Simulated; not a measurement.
**CH₅ClNSTa: single points with varied inputs**

How do the results and run time of CH₅ClNSTa respond when the settings are drawn wide?

Program: an electronic-structure code, Gaussian basis. Level of theory: the settings change from run to run. These are calculated values, not measurements.

### Step 1. The relaxed structure

The structure was relaxed beforehand with PBE0-D4 in a triple-zeta def2 set. Ta takes a core potential in def2 sets; no spin-orbit term is included.

SMILES `[CH3][Ta]([NH2])(=[S])[Cl]`, 10 atoms, charge 0, spin multiplicity 1.

Atoms are counted from 1 here; the program's logs count them from 0.

Bond lengths: C1–Ta2 2.142 Å, C1–H6 1.097 Å, C1–H7 1.093 Å, C1–H8 1.096 Å, Ta2–N3 1.950 Å, Ta2–S4 2.154 Å, Ta2–Cl5 2.304 Å, N3–H9 1.013 Å, N3–H10 1.009 Å. Angles: Ta2–C1–H6 110.1°, Ta2–C1–H7 112.6°, Ta2–C1–H8 109.2°, H6–C1–H7 108.6°, H6–C1–H8 108.4°, H7–C1–H8 107.9°, C1–Ta2–N3 105.4°, C1–Ta2–S4 105.6°, C1–Ta2–Cl5 107.7°, N3–Ta2–S4 107.3°, N3–Ta2–Cl5 114.7°, S4–Ta2–Cl5 115.4°, Ta2–N3–H9 123.0°, Ta2–N3–H10 126.4°, H9–N3–H10 110.5°.

### Step 2. B2PLYP/def2-TZVP

This run has coordinates scaled by 0.96, high accuracy.

in.yaml reads:

```yaml
crystal:
  periodic: [false, false, false]
  atoms:
    - {symbol: C, position_ang: [-1.372082, -0.585910, -0.016019]}
    - {symbol: Ta, position_ang: [0.335225, 0.429593, -0.549172]}
    - {symbol: N, position_ang: [1.530767, 0.171100, 0.868537]}
    - {symbol: S, position_ang: [1.094281, -0.581945, -2.184604]}
    - {symbol: Cl, position_ang: [-0.223987, 2.538774, -0.913012]}
    - {symbol: H, position_ang: [-1.778737, -0.172585, 0.863022]}
    - {symbol: H, position_ang: [-1.198856, -1.607909, 0.143752]}
    - {symbol: H, position_ang: [-2.083341, -0.494485, -0.786102]}
    - {symbol: H, position_ang: [1.432760, 0.609747, 1.730494]}
    - {symbol: H, position_ang: [2.343938, -0.355530, 0.845985]}
basis:
  gaussian: {orbitals: def2-TZVP}
hamiltonian: {xc: {name: B2PLYP}}
accuracy: high
```

Command:

```sh
> dft run in.yaml --threads 2 --pin off --events-out ev --progress --plain --max-ram 32768MiB --backend cpu
```

Output:

```text
Functional definition: B2PLYP
  name "B2PLYP"
  cite "Grimme, J. Chem. Phys. 124, 034108 (2006) doi:10.1063/1.2148954"
  cite "Becke, Phys. Rev. A 38, 3098 (1988) doi:10.1103/PhysRevA.38.3098"
  cite "Lee, Yang & Parr, Phys. Rev. B 37, 785 (1988) doi:10.1103/PhysRevB.37.785"
  parameter a = 0.53
  parameter c = 0.27
  exchange = (1 - a)*b88_x + a*exact_x
  correlation = (1 - c)*lyp_c + c*(mp2_os + mp2_ss)
3658 factors; integrals over basis functions are off by at most 7.5e-7 eV
mean field evaluation 1: about -27492.1251 eV, gradient 6.9e1 eV
mean field evaluation 2: about -27492.3172 eV, gradient 6.9e1 eV
mean field evaluation 4: about -27500.8689 eV, gradient 1.8e1 eV
mean field evaluation 8: about -27501.6720 eV, gradient 3.6e-1 eV
mean field evaluation 16: about -27501.6798 eV, gradient 5.8e-4 eV
mean field -27501.67983145 eV, -1010.6680924975 hartree, gradient 3.9e-8 eV, S^2 0.000000; 0 other end points of the search recorded, 0 dependent functions left out
12 core orbitals not correlated: weight in the atoms' cores, before any rotation towards them, 1.000 or more for the frozen orbitals, at most 0.000 for the correlated occupied ones
reference -27501.67986023 eV, -1010.6680935554 hartree; 20, 20 occupied and 174, 174 virtual orbitals, 3658 factors
second order -36.92345935 eV of doubles, -0.00000000 eV of singles
Total energy: -27511.64919426 eV, -1011.0344598233 hartree
```

Run time: 68 s. Hardware: 2 threads of AMD EPYC 7R13, shared host; peak memory 1.3 GiB.

### Step 3. rPW86-PBE/def2-TZVPP

This run has multiplicity 3, restricted open-shell orbitals, atoms shaken by 0.03 Å, high accuracy.

in.yaml reads:

```yaml
crystal:
  periodic: [false, false, false]
  atoms:
    - {symbol: C, position_ang: [-1.401054, -0.600537, -0.023927]}
    - {symbol: Ta, position_ang: [0.347543, 0.474296, -0.613789]}
    - {symbol: N, position_ang: [1.615054, 0.211264, 0.905568]}
    - {symbol: S, position_ang: [1.113401, -0.650480, -2.307856]}
    - {symbol: Cl, position_ang: [-0.200810, 2.629308, -0.978155]}
    - {symbol: H, position_ang: [-1.849999, -0.208492, 0.896132]}
    - {symbol: H, position_ang: [-1.256023, -1.672339, 0.134901]}
    - {symbol: H, position_ang: [-2.131389, -0.567889, -0.805945]}
    - {symbol: H, position_ang: [1.464153, 0.609269, 1.801724]}
    - {symbol: H, position_ang: [2.507831, -0.383273, 0.845124]}
basis:
  gaussian: {orbitals: def2-TZVPP}
magnetization: {spin_polarized: false, initial_magnetization: 2}
hamiltonian: {xc: {name: rPW86-PBE}}
accuracy: high
output: {forces: true}
```

Command:

```sh
> dft run in.yaml --threads 2 --pin off --events-out ev --progress --plain --max-ram 32768MiB --backend cuda --devices 0, --max-vram 18GiB
```

Output:

```text
Functional definition: rPW86-PBE
  name "rPW86-PBE"
  cite "Murray, Lee & Langreth, J. Chem. Theory Comput. 5, 2754 (2009) doi:10.1021/ct900365q"
  cite "Perdew, Burke & Ernzerhof, Phys. Rev. Lett. 77, 3865 (1996) doi:10.1103/PhysRevLett.77.3865"
  parent pbe
  exchange = rpw86_x
  correlation = pbe_c
4652 factors; integrals over basis functions are off by at most 2.9e-6 eV
mean field evaluation 1: about -27527.1712 eV, gradient 1.0e2 eV
mean field evaluation 2: about -27527.1695 eV, gradient 1.0e2 eV
mean field evaluation 4: about -27531.8241 eV, gradient 7.2e1 eV
mean field evaluation 8: about -27548.3449 eV, gradient 2.4e1 eV
mean field evaluation 16: about -27547.9351 eV, gradient 2.5e1 eV
mean field evaluation 32: about -27419.5384 eV, gradient 9.9e2 eV
mean field evaluation 64: about -27550.7557 eV, gradient 3.8e0 eV
mean field evaluation 96: about -27547.9540 eV, gradient 7.9e0 eV
mean field evaluation 128: about -27549.5065 eV, gradient 2.7e0 eV
mean field evaluation 160: about -27550.8088 eV, gradient 4.5e-1 eV
mean field evaluation 192: about -27547.8075 eV, gradient 1.1e1 eV
mean field -27550.83557840 eV, -1012.4745328790 hartree, gradient 2.8e-8 eV, S^2 2.000000; 12 other end points of the search recorded, 0 dependent functions left out
the calculation of the forces begins
reference -27550.83559353 eV, -1012.4745334350 hartree; 33, 31 occupied and 239, 241 virtual orbitals, 4652 factors
Total energy: -27550.83559353 eV, -1012.4745334350 hartree
Atom 0 at    -1.401054    -0.600537    -0.023927 Å, force    -0.191352    -0.606173     0.773266 eV/Å
Atom 1 at     0.347543     0.474296    -0.613789 Å, force    -0.456744     0.535755     3.918484 eV/Å
Atom 2 at     1.615054     0.211264     0.905568 Å, force     1.177407    -1.333387    -1.525458 eV/Å
Atom 3 at     1.113401    -0.650480    -2.307856 Å, force     1.556274    -2.216374    -3.749515 eV/Å
Atom 4 at    -0.200810     2.629308    -0.978155 Å, force    -0.352503     1.801220    -0.438692 eV/Å
Atom 5 at    -1.849999    -0.208492     0.896132 Å, force    -0.050228     0.176919     0.035958 eV/Å
Atom 6 at    -1.256023    -1.672339     0.134901 Å, force     0.344793    -0.240494     0.194449 eV/Å
Atom 7 at    -2.131389    -0.567889    -0.805945 Å, force    -0.733971     0.389655    -0.790089 eV/Å
Atom 8 at     1.464153     0.609269     1.801724 Å, force     0.163154     0.215020     1.252933 eV/Å
Atom 9 at     2.507831    -0.383273     0.845124 Å, force    -1.456831     1.277859     0.328664 eV/Å
Dipole moment:     0.124627    -0.202842     0.381229 e Å
```

Run time: 81 s. Hardware: 1 × H100 (card shared with other runs) with 2 threads of AMD EPYC 7R13, shared host; peak host memory 1.7 GiB.

Largest force 4.625 eV/Å, dipole 2.16 D.

### Step 4. revPBE0/def2-mTZVPP

This run has coordinates scaled by 1.12, D4 dispersion.

in.yaml reads:

```yaml
crystal:
  periodic: [false, false, false]
  atoms:
    - {symbol: C, position_ang: [-1.600763, -0.683561, -0.018689]}
    - {symbol: Ta, position_ang: [0.391096, 0.501192, -0.640701]}
    - {symbol: N, position_ang: [1.785895, 0.199616, 1.013293]}
    - {symbol: S, position_ang: [1.276661, -0.678936, -2.548705]}
    - {symbol: Cl, position_ang: [-0.261318, 2.961903, -1.065181]}
    - {symbol: H, position_ang: [-2.075193, -0.201349, 1.006859]}
    - {symbol: H, position_ang: [-1.398666, -1.875894, 0.167710]}
    - {symbol: H, position_ang: [-2.430565, -0.576900, -0.917119]}
    - {symbol: H, position_ang: [1.671554, 0.711372, 2.018910]}
    - {symbol: H, position_ang: [2.734594, -0.414785, 0.986983]}
basis:
  gaussian: {orbitals: def2-mTZVPP}
hamiltonian: {xc: {name: revPBE0}, dispersion: d4}
output: {forces: true}
```

Command:

```sh
> dft run in.yaml --threads 2 --pin off --events-out ev --progress --plain --max-ram 32768MiB --backend cpu
```

Output:

```text
Functional definition: revPBE0
  name "revPBE0"
  cite "Zhang & Yang, Phys. Rev. Lett. 80, 890 (1998) doi:10.1103/PhysRevLett.80.890"
  cite "Adamo & Barone, J. Chem. Phys. 110, 6158 (1999) doi:10.1063/1.478522"
  cite "Perdew, Burke & Ernzerhof, Phys. Rev. Lett. 77, 3865 (1996) doi:10.1103/PhysRevLett.77.3865"
  parameter a = 0.25
  parameter kappa = 1.245
  parameter beta = 0.06672455060314922
  exchange = (1 - a)*pbe_x(kappa = kappa, mu = beta*pi^2/3) + a*exact_x
  correlation = pbe_c(beta = beta)
1549 factors; integrals over basis functions are off by at most 1.2e-3 eV
mean field evaluation 1: about -27501.7808 eV, gradient 7.6e1 eV
mean field evaluation 2: about -27275.5230 eV, gradient 3.0e2 eV
mean field evaluation 4: about -27506.3186 eV, gradient 6.1e1 eV
mean field evaluation 8: about -27516.1933 eV, gradient 6.0e-1 eV
mean field evaluation 16: about -27516.3049 eV, gradient 1.0e-3 eV
mean field -27516.30486666 eV, -1011.2055526284 hartree, gradient 1.9e-5 eV, S^2 0.000000; 0 other end points of the search recorded, 0 dependent functions left out
the calculation of the forces begins
reference -27516.30490423 eV, -1011.2055540092 hartree; 32, 32 occupied and 126, 126 virtual orbitals, 1549 factors
Total energy: -27516.82269444 eV, -1011.2245824482 hartree
Atom 0 at    -1.600763    -0.683561    -0.018689 Å, force    -0.635172    -0.281986     0.098248 eV/Å
Atom 1 at     0.391096     0.501192    -0.640701 Å, force     1.637595    -1.632291    -0.521869 eV/Å
Atom 2 at     1.785895     0.199616     1.013293 Å, force     0.132553     0.154589     0.179248 eV/Å
Atom 3 at     1.276661    -0.678936    -2.548705 Å, force    -1.824064     2.389997     3.918569 eV/Å
Atom 4 at    -0.261318     2.961903    -1.065181 Å, force     0.673734    -2.652485     0.463718 eV/Å
Atom 5 at    -2.075193    -0.201349     1.006859 Å, force     1.200640    -1.177375    -2.550968 eV/Å
Atom 6 at    -1.398666    -1.875894     0.167710 Å, force    -0.444073     3.037344    -0.480522 eV/Å
Atom 7 at    -2.430565    -0.576900    -0.917119 Å, force     2.085844    -0.238743     2.229225 eV/Å
Atom 8 at     1.671554     0.711372     2.018910 Å, force     0.404440    -1.717883    -3.396571 eV/Å
Atom 9 at     2.734594    -0.414785     0.986983 Å, force    -3.231496     2.118833     0.060922 eV/Å
Dipole moment:     0.073526    -0.166275     0.823637 e Å
```

Wall time 16 s (2 threads of AMD EPYC 7R13, shared host).

Largest force 4.939 eV/Å, dipole 4.05 D.

### Step 5. LC-wPBE/x2c-TZVPPall

Set apart from the defaults: unrestricted orbitals, relativity set to scalar, the search for lower states set to light.

in.yaml reads:

```yaml
crystal:
  periodic: [false, false, false]
  atoms:
    - {symbol: C, position_ang: [-1.429252, -0.610323, -0.016686]}
    - {symbol: Ta, position_ang: [0.349193, 0.447493, -0.572054]}
    - {symbol: N, position_ang: [1.594549, 0.178229, 0.904726]}
    - {symbol: S, position_ang: [1.139876, -0.606193, -2.275629]}
    - {symbol: Cl, position_ang: [-0.233319, 2.644556, -0.951054]}
    - {symbol: H, position_ang: [-1.852851, -0.179776, 0.898981]}
    - {symbol: H, position_ang: [-1.248809, -1.674906, 0.149741]}
    - {symbol: H, position_ang: [-2.170147, -0.515089, -0.818857]}
    - {symbol: H, position_ang: [1.492459, 0.635153, 1.802598]}
    - {symbol: H, position_ang: [2.441602, -0.370344, 0.881235]}
basis:
  gaussian: {orbitals: x2c-TZVPPall}
magnetization: {spin_polarized: true, initial_magnetization: 0}
hamiltonian: {xc: {name: LC-wPBE}, pseudopotentials: {relativity: scalar}}
scf: {lower_state_search: light}
```

Command:

```sh
> dft run in.yaml --threads 2 --pin off --events-out ev --progress --plain --max-ram 32768MiB --backend cuda --devices 0, --max-vram 18GiB
```

Output:

```text
Functional definition: LC-wPBE
  name "LC-wPBE"
  cite "Vydrov & Scuseria, J. Chem. Phys. 125, 234109 (2006) doi:10.1063/1.2409292"
  cite "Heyd & Scuseria, J. Chem. Phys. 120, 7274 (2004) doi:10.1063/1.1668634"
  cite "Ernzerhof & Perdew, J. Chem. Phys. 109, 3313 (1998) doi:10.1063/1.476928"
  cite "Perdew, Burke & Ernzerhof, Phys. Rev. Lett. 77, 3865 (1996) doi:10.1103/PhysRevLett.77.3865"
  parent pbe
  parameter omega = 0.4/bohr
  exchange = pbe_x_sr(omega) + exact_x_lr(omega)
  correlation = pbe_c
2041 factors; their error is unknown
463 factors; integrals over basis functions are off by at most 4.4e-5 eV
mean field evaluation 1: about -450711.5859 eV, gradient 5.3e1 eV
mean field evaluation 2: about -450699.7872 eV, gradient 8.6e1 eV
mean field evaluation 4: about -450721.2510 eV, gradient 3.7e0 eV
mean field evaluation 8: about -450721.3052 eV, gradient 1.3e-1 eV
mean field evaluation 16: about -450721.2840 eV, gradient 6.0e-4 eV
mean field -450721.28399495 eV, -16563.7016769553 hartree, gradient 8.8e-5 eV, S^2 0.000000; 0 other end points of the search recorded, 0 dependent functions left out
reference -450721.28399496 eV, -16563.7016769556 hartree; 62, 62 occupied and 251, 251 virtual orbitals, 2041 factors
Total energy: -450721.28399496 eV, -16563.7016769556 hartree
Relativity: scalar
```

It took 30 s on 1 × H100 (card shared with other runs) with 2 threads of AMD EPYC 7R13, shared host; peak host memory 0.94 GiB.

⟨S²⟩ 0.000.

[end of part 1 of 2]
